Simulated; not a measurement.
# LaC2: from a guess to a relaxed structure, part 2 of 2

Aim: relax a trial structure of LaC2 and see where it ends.

DFT PBE, scalar-relativistic, plane waves, PAW. The steps go on from the part before.

## 4. Relaxation on the finer mesh

The end of the coarse run is made exact in the group found at a tolerance of 0.06 Å and reduced to its primitive cell.

input.yaml reads:

```yaml
crystal:
  lattice:
    - [3.0264455586, 0.0, 0.0]
    - [-1.5132227793, 2.6209787369, 0.0]
    - [0.0, 0.0, 4.2900559791]
  atoms:
    - { symbol: La, position: [0.0, 0.0, 0.0] }
    - { symbol: C, position: [0.3333333333, 0.6666666667, 0.5] }
    - { symbol: C, position: [0.6666666667, 0.3333333333, 0.5] }
basis:
  ecutwfc: 420
kpoints:
  mp_grid: { grid: [18, 18, 12] }
hamiltonian:
  xc: pbe
scf:
  occupations: { method: gaussian, width: 0.1 }
output:
  forces: true
  stress: true
  eigenvalues: true
relax:
  adjacent_minimum: "off"
  f_tol: 0.01
  max_steps: 80
  cell: { stress_tol: 0.05 }
```

On the command line:

```bash
$ dft run input.yaml --threads 1 --pin off --max-ram 2048MiB --backend cpu --events-out ev --progress --plain --runs-dir out
```

The program printed:

```text
Warning: RAYON_NUM_THREADS=1 ignored (pool sized by the plan → 1); use --threads N
Engine: dft, aarch64-unknown-linux-gnu
Pseudopotentials: kind: paw
Pseudopotential: La, paw, valence charge 11, recommended cutoff 420 eV (normal), La.paw
Pseudopotential: C, paw, valence charge 4, recommended cutoff 420 eV (normal), C.paw
Functional definition: PBE
  parameter kappa = 0.804
  parameter beta = 0.06672455060314922
  exchange = pbe_x(kappa = kappa, mu = beta*pi^2/3)
  correlation = pbe_c(beta = beta)
Crystal: 3 atoms, lattice volume = 34.030 Å³
Basis set: ecut = 420 eV, 651 PW (Γ), exchange–correlation on 48×48×60 points (8 copies of the dense FFT grid, shifted against one another)
Bands: 14, of which v1, the nominal top of the filled ones, is band 10 counted from 1 (9 counted from 0)
Symmetry: 24 space group operations
Space group: P6/mmm (ITA 191), of the structure as read, at distance tolerance 3.2e-5 Å
k-points: 259 of 3888
Non-local potential: La, projectors of the file, l = 0: 3, l = 1: 2, l = 2: 2, l = 3: 3
Non-local potential: C, projectors of the file, l = 0: 2, l = 1: 2, l = 2: 1
PAW form: soft (Blöchl's): semilocal exchange-correlation on the pseudo side does not see the compensation charge
PAW one-centre angular grid: La, 590 points (default); XC on 64 Gauss nodes
PAW one-centre angular grid: C, 110 points (default); XC on 64 Gauss nodes
Initial density: superposition of atomic densities (neutral atoms: chi_scale 0, normalization atom), corrected by the library's trained network
Initial wavefunctions: pseudopotential atomic-orbital guess
Functional: x = pbe(κ = 0.804, μ = 0.2195149727645171), c = pbe(β = 0.06672455060314922)
SCF iter   1: F=—  HF=-6749.404585 eV  |F-HF|=—  |Δ(HF+E_count)|=         —  Δρ=1.30e-2  dr2=9.00e-2  ethr=1.77e-3  ⟨swp⟩=4.0  Hψ=17682  notcnv=0
preconditioner: auto → none  [metal: Δε(μ)=0.006 eV  Ē_g=12.437 eV  σ=0.100 eV  W_gap=0.03  n_scr=8 (ndim 8)  ℏωp=26.2 eV  f_vac=0.000  D(μ)=1.33/eV (n_scr^D=8)  sad-step TF]
SCF iter   2: F=—  HF=-6749.388275 eV  |F-HF|=—  |Δ(HF+E_count)|=   1.63e-2  Δρ=4.73e-3  dr2=5.93e-3  ethr=4.73e-4  ⟨swp⟩=2.1  Hψ=6787  notcnv=0  defer=61
SCF iter   3: F=—  HF=-6749.387867 eV  |F-HF|=—  |Δ(HF+E_count)|=   4.08e-4  Δρ=1.69e-3  dr2=1.65e-3  ethr=3.12e-5  ⟨swp⟩=2.1  Hψ=7130  notcnv=0  defer=61
SCF iter   4: F=—  HF=-6749.387898 eV  |F-HF|=—  |Δ(HF+E_count)|=   3.10e-5  Δρ=9.86e-4  dr2=6.25e-4  ethr=8.71e-6  ⟨swp⟩=2.1  Hψ=4983  notcnv=0  defer=61
SCF iter   5: F=—  HF=-6749.387837 eV  |F-HF|=—  |Δ(HF+E_count)|=   6.08e-5  Δρ=3.57e-4  dr2=6.90e-5  ethr=3.29e-6  ⟨swp⟩=1.7  Hψ=3769  notcnv=0  defer=61
SCF iter   6: F=—  HF=-6749.387857 eV  |F-HF|=—  |Δ(HF+E_count)|=   2.01e-5  Δρ=8.28e-5  dr2=3.96e-6  ethr=3.63e-7  ⟨swp⟩=1.9  Hψ=4012  notcnv=0  defer=61
SCF iter   7: F=-6749.387857 eV  HF=-6749.387857 eV  |F-HF|=2.12e-8  |Δ(HF+E_count)|=   1.60e-7  Δρ=8.81e-6  dr2=3.45e-8  ethr=5.26e-10  ⟨swp⟩=6.0  Hψ=19613  notcnv=0
SCF 1 converged in 7 iterations: F = -6749.387857 eV  dr2 = 3.45e-8
relax step   1: F+E_penalty+E_count = -6749.38785726 eV  Δ(F+E_penalty+E_count) = +0.000e0 eV  max|allowed force component| = 8.765e-32 eV/Å  Δτ_max = 0.0000 Å  P = +0.590 GPa  Ω = 34.030 Å³  (7 SCF iters, dr2 threshold 1.00e-7 eV, accepted)
Crystal: 3 atoms, lattice volume = 34.082 Å³
Initial density: handed on by an earlier stage of this run
Initial wavefunctions: those handed on with the density
iter 1 solved again at ethr=1.16e-5 eV; its pass at ethr=3.10e-3 eV (dr2=2.20e-3 eV) is discarded
SCF iter   1: F=—  HF=-6749.388879 eV  |F-HF|=—  |Δ(HF+E_count)|=         —  Δρ=1.47e-3  dr2=2.17e-3  ethr=1.16e-5  ⟨swp⟩=1.1  Hψ=27182  notcnv=0
preconditioner: auto → none  [metal: Δε(μ)=0.005 eV  Ē_g=12.594 eV  σ=0.100 eV  W_gap=0.03  n_scr=8 (ndim 8)  ℏωp=26.2 eV  f_vac=0.000  D(μ)=1.24/eV (n_scr^D=8)]
SCF iter   2: F=—  HF=-6749.389404 eV  |F-HF|=—  |Δ(HF+E_count)|=   5.25e-4  Δρ=2.43e-3  dr2=5.43e-3  ethr=1.14e-5  ⟨swp⟩=2.2  Hψ=6425  notcnv=0  recentre
SCF iter   3: F=—  HF=-6749.388487 eV  |F-HF|=—  |Δ(HF+E_count)|=   9.16e-4  Δρ=3.89e-4  dr2=8.34e-5  ethr=1.14e-5  ⟨swp⟩=2.2  Hψ=5788  notcnv=0
SCF iter   4: F=—  HF=-6749.388491 eV  |F-HF|=—  |Δ(HF+E_count)|=   3.67e-6  Δρ=6.06e-5  dr2=5.27e-7  ethr=4.39e-7  ⟨swp⟩=2.5  Hψ=5770  notcnv=0
SCF iter   5: F=-6749.388491 eV  HF=-6749.388491 eV  |F-HF|=1.40e-9  |Δ(HF+E_count)|=   3.83e-8  Δρ=1.07e-5  dr2=1.87e-8  ethr=1.58e-9  ⟨swp⟩=6.5  Hψ=18594  notcnv=0
SCF 2 converged in 5 iterations: F = -6749.388491 eV  dr2 = 1.87e-8
relax step   2: F+E_penalty+E_count = -6749.38849093 eV  Δ(F+E_penalty+E_count) = -6.337e-4 eV  max|allowed force component| = 1.850e-17 eV/Å  Δτ_max = 0.0000 Å  P = +0.559 GPa  Ω = 34.082 Å³  energy of the carried Pulay correction = -7.510e-5 eV  (5 SCF iters, dr2 threshold 3.00e-7 eV, accepted)
Crystal: 3 atoms, lattice volume = 34.334 Å³
Basis set: ecut = 420 eV, 675 PW (Γ), exchange–correlation on 48×48×60 points (8 copies of the dense FFT grid, shifted against one another)
iter 1 solved again at ethr=2.27e-5 eV; its pass at ethr=3.10e-3 eV (dr2=4.31e-3 eV) is discarded
SCF iter   1: F=—  HF=-6749.389156 eV  |F-HF|=—  |Δ(HF+E_count)|=         —  Δρ=1.97e-3  dr2=4.24e-3  ethr=2.27e-5  ⟨swp⟩=1.0  Hψ=27581  notcnv=0
preconditioner: auto → none  [metal: Δε(μ)=0.013 eV  Ē_g=12.546 eV  σ=0.100 eV  W_gap=0.07  n_scr=8 (ndim 8)  ℏωp=26.1 eV  f_vac=0.000  D(μ)=1.25/eV (n_scr^D=8)]
SCF iter   2: F=—  HF=-6749.390044 eV  |F-HF|=—  |Δ(HF+E_count)|=   8.88e-4  Δρ=3.34e-3  dr2=1.01e-2  ethr=2.23e-5  ⟨swp⟩=2.2  Hψ=6625  notcnv=0  recentre
SCF iter   3: F=—  HF=-6749.388359 eV  |F-HF|=—  |Δ(HF+E_count)|=   1.69e-3  Δρ=5.90e-4  dr2=2.38e-4  ethr=2.23e-5  ⟨swp⟩=2.2  Hψ=6087  notcnv=0
SCF iter   4: F=—  HF=-6749.388324 eV  |F-HF|=—  |Δ(HF+E_count)|=   3.47e-5  Δρ=9.38e-5  dr2=1.28e-6  ethr=1.25e-6  ⟨swp⟩=2.8  Hψ=6016  notcnv=0
SCF iter   5: F=-6749.388324 eV  HF=-6749.388324 eV  |F-HF|=8.91e-10  |Δ(HF+E_count)|=   9.77e-8  Δρ=1.69e-5  dr2=4.54e-8  ethr=1.58e-9  ⟨swp⟩=6.9  Hψ=19871  notcnv=0
SCF 3 converged in 5 iterations: F = -6749.388324 eV  dr2 = 4.54e-8
relax step   3: F+E_penalty+E_count = -6749.38832428 eV  Δ(F+E_penalty+E_count) = +1.667e-4 eV  max|allowed force component| = 9.252e-18 eV/Å  Δτ_max = 0.0000 Å  P = -0.401 GPa  Ω = 34.334 Å³  energy of the carried Pulay correction = -5.753e-4 eV  (5 SCF iters, dr2 threshold 3.00e-7 eV, accepted)
Crystal: 3 atoms, lattice volume = 34.247 Å³
iter 1 solved again at ethr=1.80e-7 eV; its pass at ethr=3.10e-3 eV (dr2=3.42e-5 eV) is discarded
SCF iter   1: F=—  HF=-6749.388607 eV  |F-HF|=—  |Δ(HF+E_count)|=         —  Δρ=1.99e-4  dr2=3.37e-5  ethr=1.80e-7  ⟨swp⟩=2.0  Hψ=30008  notcnv=0
preconditioner: auto → none  [metal: Δε(μ)=0.021 eV  Ē_g=12.542 eV  σ=0.100 eV  W_gap=0.12  n_scr=8 (ndim 8)  ℏωp=26.2 eV  f_vac=0.000  D(μ)=1.28/eV (n_scr^D=8)]
SCF iter   2: F=—  HF=-6749.388630 eV  |F-HF|=—  |Δ(HF+E_count)|=   2.28e-5  Δρ=2.67e-4  dr2=5.56e-5  ethr=1.77e-7  ⟨swp⟩=2.1  Hψ=5445  notcnv=0
SCF iter   3: F=—  HF=-6749.388621 eV  |F-HF|=—  |Δ(HF+E_count)|=   8.55e-6  Δρ=7.29e-5  dr2=5.68e-6  ethr=1.77e-7  ⟨swp⟩=2.1  Hψ=5068  notcnv=0
SCF iter   4: F=-6749.388620 eV  HF=-6749.388620 eV  |F-HF|=1.64e-7  |Δ(HF+E_count)|=   1.03e-6  Δρ=1.73e-5  dr2=2.08e-7  ethr=1.58e-9  ⟨swp⟩=4.5  Hψ=16855  notcnv=0
SCF 4 converged in 4 iterations: F = -6749.388620 eV  dr2 = 2.08e-7
relax step   4: F+E_penalty+E_count = -6749.38861978 eV  Δ(F+E_penalty+E_count) = -2.955e-4 eV  max|allowed force component| = 2.776e-17 eV/Å  Δτ_max = 0.0000 Å  P = +0.017 GPa  Ω = 34.247 Å³  energy of the carried Pulay correction = -3.883e-4 eV  (4 SCF iters, dr2 threshold 3.00e-7 eV, accepted)
iter 1 solved again at ethr=4.72e-8 eV; its pass at ethr=3.10e-3 eV (dr2=8.96e-6 eV) is discarded
SCF iter   1: F=—  HF=-6749.388597 eV  |F-HF|=—  |Δ(HF+E_count)|=         —  Δρ=9.32e-5  dr2=8.84e-6  ethr=4.72e-8  ⟨swp⟩=1.2  Hψ=26752  notcnv=0
preconditioner: auto → none  [metal: Δε(μ)=0.021 eV  Ē_g=12.543 eV  σ=0.100 eV  W_gap=0.12  n_scr=8 (ndim 8)  ℏωp=26.2 eV  f_vac=0.000  D(μ)=1.27/eV (n_scr^D=8)]
SCF iter   2: F=—  HF=-6749.388621 eV  |F-HF|=—  |Δ(HF+E_count)|=   2.44e-5  Δρ=1.55e-4  dr2=2.21e-5  ethr=4.65e-8  ⟨swp⟩=2.1  Hψ=5528  notcnv=0
SCF iter   3: F=—  HF=-6749.388618 eV  |F-HF|=—  |Δ(HF+E_count)|=   3.78e-6  Δρ=1.59e-5  dr2=1.09e-7  ethr=4.65e-8  ⟨swp⟩=2.1  Hψ=5087  notcnv=0
SCF iter   4: F=—  HF=-6749.388617 eV  |F-HF|=—  |Δ(HF+E_count)|=   3.95e-7  Δρ=2.90e-6  dr2=1.50e-9  ethr=3.85e-11  ⟨swp⟩=3.6  Hψ=15702  notcnv=0
SCF iter   5: F=-6749.388617 eV  HF=-6749.388617 eV  |F-HF|=2.73e-12  |Δ(HF+E_count)|=  3.91e-11  Δρ=3.87e-7  dr2=1.89e-11  ethr=7.91e-12  ⟨swp⟩=2.7  Hψ=10974  notcnv=0
SCF 5 converged in 5 iterations: F = -6749.388617 eV  dr2 = 1.89e-11
relax step   5: F+E_penalty+E_count = -6749.38861720 eV  Δ(F+E_penalty+E_count) = +2.582e-6 eV  max|allowed force component| = 2.467e-17 eV/Å  Δτ_max = 0.0000 Å  P = +0.001 GPa  Ω = 34.247 Å³  energy of the carried Pulay correction = -3.918e-4 eV  (5 SCF iters, dr2 threshold 7.31e-9 eV, accepted)
Initial wavefunctions: pseudopotential atomic-orbital guess (no wavefunctions were taken with the density)
iter 1 solved again at ethr=4.01e-8 eV; its pass at ethr=3.10e-3 eV (dr2=7.62e-6 eV) is discarded
SCF iter   1: F=—  HF=-6749.389038 eV  |F-HF|=—  |Δ(HF+E_count)|=         —  Δρ=3.96e-5  dr2=7.11e-8  ethr=4.01e-8  ⟨swp⟩=3.1  Hψ=30067  notcnv=0
preconditioner: auto → none  [metal: Δε(μ)=0.022 eV  Ē_g=12.544 eV  σ=0.100 eV  W_gap=0.12  n_scr=8 (ndim 8)  ℏωp=26.2 eV  f_vac=0.000  D(μ)=1.27/eV (n_scr^D=8)]
SCF iter   2: F=—  HF=-6749.389060 eV  |F-HF|=—  |Δ(HF+E_count)|=   2.23e-5  Δρ=2.01e-5  dr2=3.68e-8  ethr=3.74e-10  ⟨swp⟩=2.0  Hψ=5896  notcnv=0
SCF iter   3: F=—  HF=-6749.389060 eV  |F-HF|=—  |Δ(HF+E_count)|=   5.87e-8  Δρ=1.32e-5  dr2=9.12e-8  ethr=1.94e-10  ⟨swp⟩=2.1  Hψ=5396  notcnv=0  recentre
SCF iter   4: F=—  HF=-6749.389060 eV  |F-HF|=—  |Δ(HF+E_count)|=   4.31e-9  Δρ=1.16e-6  dr2=1.84e-10  ethr=1.94e-10  ⟨swp⟩=2.1  Hψ=5118  notcnv=0
SCF iter   5: F=-6749.389060 eV  HF=-6749.389060 eV  |F-HF|=9.09e-13  |Δ(HF+E_count)|=  5.73e-11  Δρ=2.02e-7  dr2=5.66e-12  ethr=1.00e-12  ⟨swp⟩=6.1  Hψ=17051  notcnv=0
SCF 6 converged in 5 iterations: F = -6749.389060 eV  dr2 = 5.66e-12
relax step   6: F+E_penalty+E_count = -6749.38906015 eV  Δ(F+E_penalty+E_count) = -4.430e-4 eV  max|allowed force component| = 4.009e-17 eV/Å  Δτ_max = 0.0000 Å  P = +0.018 GPa  Ω = 34.247 Å³  stress off target by 3.18e-2 GPa  SCF on the basis re-selected at this cell (its energy is not comparable with the rows above)  (5 SCF iters)
basis re-selected at this cell: Δ(F+E_penalty+E_count) = -4.430e-4 eV, ΔP = +0.017 GPa vs the last step (what re-selecting the basis moved, of the pressure what is left beyond the Pulay correction that the steps carried, after the strain that the cell walked since its last selection, with what the two solves' SCF thresholds leave and, on support functions, any second-order correction that the steps lacked; it is no measure of the basis error at this ecutwfc). This SCF's stress stands 3.18e-2 GPa from its target on what of the cell is left free (relax.cell.stress_tol is 5.00e-2 GPa) and its largest allowed force component is 4.01e-17 eV/Å (relax.f_tol is 1.00e-2 eV/Å): within both
SCF converged after 5 iterations
Free energy (F): -6749.389060 eV
Harris-Foulkes:  -6749.389060 eV  (|F-HF|=9.09e-13)
Internal energy: -6749.382696 eV  (E = F + TS)
E sigma→0 (E₀):  -6749.385878 eV
Entropy (-TS):   -0.006364 eV (-2.121 meV/atom)
Fermi energy:    17.533066 eV
--- Per-component energies (eV) ---
  E_band       = 93.461943
  E_kinetic    = 372.372418
  E_local      = -221.090299  (includes V_loc(G=0)·N_el)
  E_nonlocal   = 150.498277
  E_hartree    = 69.082185
  E_xc         = -237.120373
  E_vxc        = -269.372627  (∫ρ·V_xc dr)
  E_paw        = -5615.779465  (= ΣΔE_a)
  E_vpaw       = -77.110186  (= ΣTr[D̂ρ^β])
  E_aug_tail   = 0.000009  (compensation charges beyond the density's cutoff)
  E_ewald      = -1267.345449
  E_smearing   = -0.006364  (= −TS)
  E_closure    = 0.000000  (closes the sum)
  Σ components = -6749.389060   (vs F -6749.389060, Δ=0.00e0)
--- Forces (eV/Å), atoms counted from 1 ---
  atom   1  La     0.00000000     0.00000000     0.00000000
  atom   2  C     -0.00000000    -0.00000000    -0.00000000
  atom   3  C     -0.00000000     0.00000000     0.00000000
  max |Σ_I F_I| component: 1.85e-17 eV/Å
--- Stress (GPa, compression-positive) ---
        0.031804       0.000000      -0.000000
        0.000000       0.031804       0.000000
       -0.000000       0.000000      -0.011021
  P = ⅓ Tr σ = 0.0175 GPa (0.175 kbar)
--- Band table (eV; the first three rows and the last of 259) ---
  k-point 0: bands = ["-15.5215", "0.1621", "0.5853", "3.6720", "3.6720", "12.8332", "12.8332", "13.6969", "16.3797", "16.4397", "19.5690", "19.5690", "19.7016", "20.2502"]
  k-point 1: bands = ["-15.5183", "-0.4063", "1.2359", "3.6745", "3.6745", "12.8396", "12.8396", "13.5200", "16.4327", "16.4686", "19.5425", "19.5425", "19.5492", "20.2055"]
  k-point 2: bands = ["-15.5097", "-1.0393", "2.1070", "3.6811", "3.6811", "12.8596", "12.8596", "13.0451", "16.5543", "16.5677", "19.2111", "19.4664", "19.4664", "20.0481"]
  k-point 258: bands = ["-14.1344", "-0.2093", "-0.2093", "1.2093", "4.4247", "4.4247", "10.2759", "15.3854", "15.3854", "19.7325", "19.8426", "19.8426", "19.9693", "19.9693"]
--- Relaxed structure (5 steps of the walk, 5 accepted, 1 SCFs on fresh bases) ---
  F+E_penalty+E_count = -6749.38906015 eV   max|allowed force component| = 4.009e-17 eV/Å   (the final SCF, on the basis selected at the relaxed cell)
  cell:  # Å, volume = 34.2474 Å³
    - [3.0415572518123812, 0.0, 0.0]
    - [-1.5207786259061906, 2.634065847134305, 0.0]
    - [0.0, 0.0, 4.274694613356703]
  atoms:
    - { symbol: La, position: [2.232596701100815e-34, 1.0358825895122342e-34, 0.0] }
    - { symbol: C, position: [0.3333333333333334, 0.6666666666666669, 0.5000000000000001] }
    - { symbol: C, position: [0.6666666666666667, 0.3333333333333334, 0.5000000000000001] }
```

Run time: 57 s. Hardware: 1 thread of Arm Neoverse V2, shared host; peak memory 0.49 GiB.

The steps of the relaxation:

```
step  E - E(step 1) (eV/cell)  largest force component (eV/Å)  pressure (GPa)  volume (Å³)
   1                   0.0000                          0.0000            0.59        34.03
   2                  -0.0006                          0.0000            0.56        34.08
   3                  -0.0005                          0.0000           -0.40        34.33
   4                  -0.0008                          0.0000            0.02        34.25
   5                  -0.0008                          0.0000            0.00        34.25
   6                  -0.0012                          0.0000            0.02        34.25
```

Step 1 is the start. Step 6 repeats the geometry before it on a plane-wave basis chosen anew for that cell, so its energy need not be comparable with the rows above.

|  | before | after | change |
| --- | --- | --- | --- |
| a (Å) | 3.026 | 3.042 | +0.5 % |
| b (Å) | 3.026 | 3.042 | +0.5 % |
| c (Å) | 4.290 | 4.275 | -0.4 % |
| volume (Å³/atom) | 11.34 | 11.42 | +0.6 % |
| shortest distance (Å) | 1.747 | 1.756 | +0.5 % |
| space group (0.01 Å) | P6/mmm | P6/mmm | same |

Forces and stress were held to the start's 24 operations: a distortion of lower symmetry was not tested.

## 5. Variant: mp_grid.shift [0.5, 0.5, 0.5], xc pbesol

input.yaml reads:

```yaml
crystal:
  lattice:
    - [3.0415572518, 0.0, 0.0]
    - [-1.5207786259, 2.6340658471, 0.0]
    - [0.0, 0.0, 4.2746946134]
  atoms:
    - { symbol: La, position: [0.0, 0.0, 0.0] }
    - { symbol: C, position: [0.3333333333, 0.6666666667, 0.5] }
    - { symbol: C, position: [0.6666666667, 0.3333333333, 0.5] }
basis:
  ecutwfc: 420
kpoints:
  mp_grid: { grid: [18, 18, 12], shift: [0.5, 0.5, 0.5] }
hamiltonian:
  xc: pbesol
scf:
  occupations: { method: gaussian, width: 0.1 }
output:
  forces: true
  eigenvalues: true
  stress: true
```

On the command line:

```bash
$ dft run input.yaml --threads 1 --pin off --max-ram 2048MiB --backend cpu --events-out ev --progress --plain --runs-dir out
```

The program printed, cut to the lines that bear on the results:

```text
Warning: crystal.symmetry: narrowed to the stabiliser of the k-point mesh — unitary ops 24 → 8; excluded 16 operations that carry a point of the 18×18×12 mesh (shift [0.5, 0.5, 0.5]) off the mesh (the run samples exactly the mesh kpoints.mp_grid names, as under crystal.symmetry.detect: [...]
Warning: RAYON_NUM_THREADS=1 ignored (pool sized by the plan → 1); use --threads N
[...]
Pseudopotentials: kind: paw
Pseudopotential: La, paw, valence charge 11, recommended cutoff 420 eV (normal), La.paw
Pseudopotential: C, paw, valence charge 4, recommended cutoff 420 eV (normal), C.paw
Functional definition: PBEsol
[...]
Crystal: 3 atoms, lattice volume = 34.247 Å³
Basis set: ecut = 420 eV, 651 PW (Γ), exchange–correlation on 48×48×60 points (8 copies of the dense FFT grid, shifted against one another)
Bands: 14, of which v1, the nominal top of the filled ones, is band 10 counted from 1 (9 counted from 0)
Symmetry: 8 space group operations
k-points: 540 of 3888
[...]
SCF iter   1: F=—  HF=-6652.599315 eV  |F-HF|=—  |Δ(HF+E_count)|=         —  Δρ=1.84e-2  dr2=2.19e-1  ethr=1.77e-3  ⟨swp⟩=4.0  Hψ=37082  notcnv=0
[...]
SCF iter   6: F=-6652.558586 eV  HF=-6652.558586 eV  |F-HF|=1.71e-8  |Δ(HF+E_count)|=   3.32e-8  Δρ=8.02e-6  dr2=2.65e-8  ethr=5.26e-10  ⟨swp⟩=7.2  Hψ=38597  notcnv=0
[...]
SCF converged after 6 iterations
Free energy (F): -6652.558586 eV
[...]
E sigma→0 (E₀):  -6652.556028 eV
Entropy (-TS):   -0.005115 eV (-1.705 meV/atom)
Fermi energy:    17.399013 eV
[...]
--- Forces (eV/Å), atoms counted from 1 ---
  atom   1  La     0.00000000    -0.00000000     0.00000000
  atom   2  C     -0.00752740     0.00434594    -0.00000000
  atom   3  C      0.00752740    -0.00434594     0.00000000
[...]
--- Stress (GPa, compression-positive) ---
       -7.046179      -0.015538       0.000000
       -0.015538      -7.064121      -0.000000
        0.000000      -0.000000      -6.399051
  P = ⅓ Tr σ = -6.8365 GPa (-68.365 kbar)
--- Band table (eV; the first three rows and the last of 540) ---
  k-point 0: bands = ["-15.5767", "-0.1417", "0.7545", "3.4970", "3.5914", "12.4418", "12.6625", "13.5213", "16.3825", "16.5798", "19.3336", "19.3591", "19.5277", "20.0160"]
[...]
```

Wall time 17 s (1 thread of Arm Neoverse V2, shared host); peak memory 0.57 GiB.

```
    run     ending   energy change  pressure (GPa)  gap (eV)  force (eV/Å)  cycles  time
 step 4  converged               -             0.0      0.00          0.00       -  57 s
variant  converged  not comparable            -6.8      0.00          0.01       6  17 s
```

After a change of functional the difference of the totals has no physical meaning; the pressure goes from 0.0 to -6.8 GPa. The k-point mesh changed too.

## 6. What came out

What follows sums up all 2 parts. Changes of volume or cell count from the first structure of part 1.

```
                              quantity                                                                       value
symmetry at the end (tolerance 0.05 Å)                                                space group P6/mmm (No. 191)
                     conventional cell  a = 3.042 Å, b = 3.042 Å, c = 4.275 Å, α = 90.00°, β = 90.00°, γ = 120.00°
                                volume                                                               11.42 Å³/atom
              energy over the elements                                                               +0.87 eV/atom
                       gap on the mesh                                                                none (metal)
```

The symmetry goes from space group P-3m1 (No. 164) to space group P6/mmm (No. 191), and the volume per atom shrinks by 39.3 % from the first guess. With a positive formation energy it can't be a ground state. No finished test with a distortion of lower symmetry is shown, so the end may be a saddle point. The runs treat La without spin-orbit coupling.
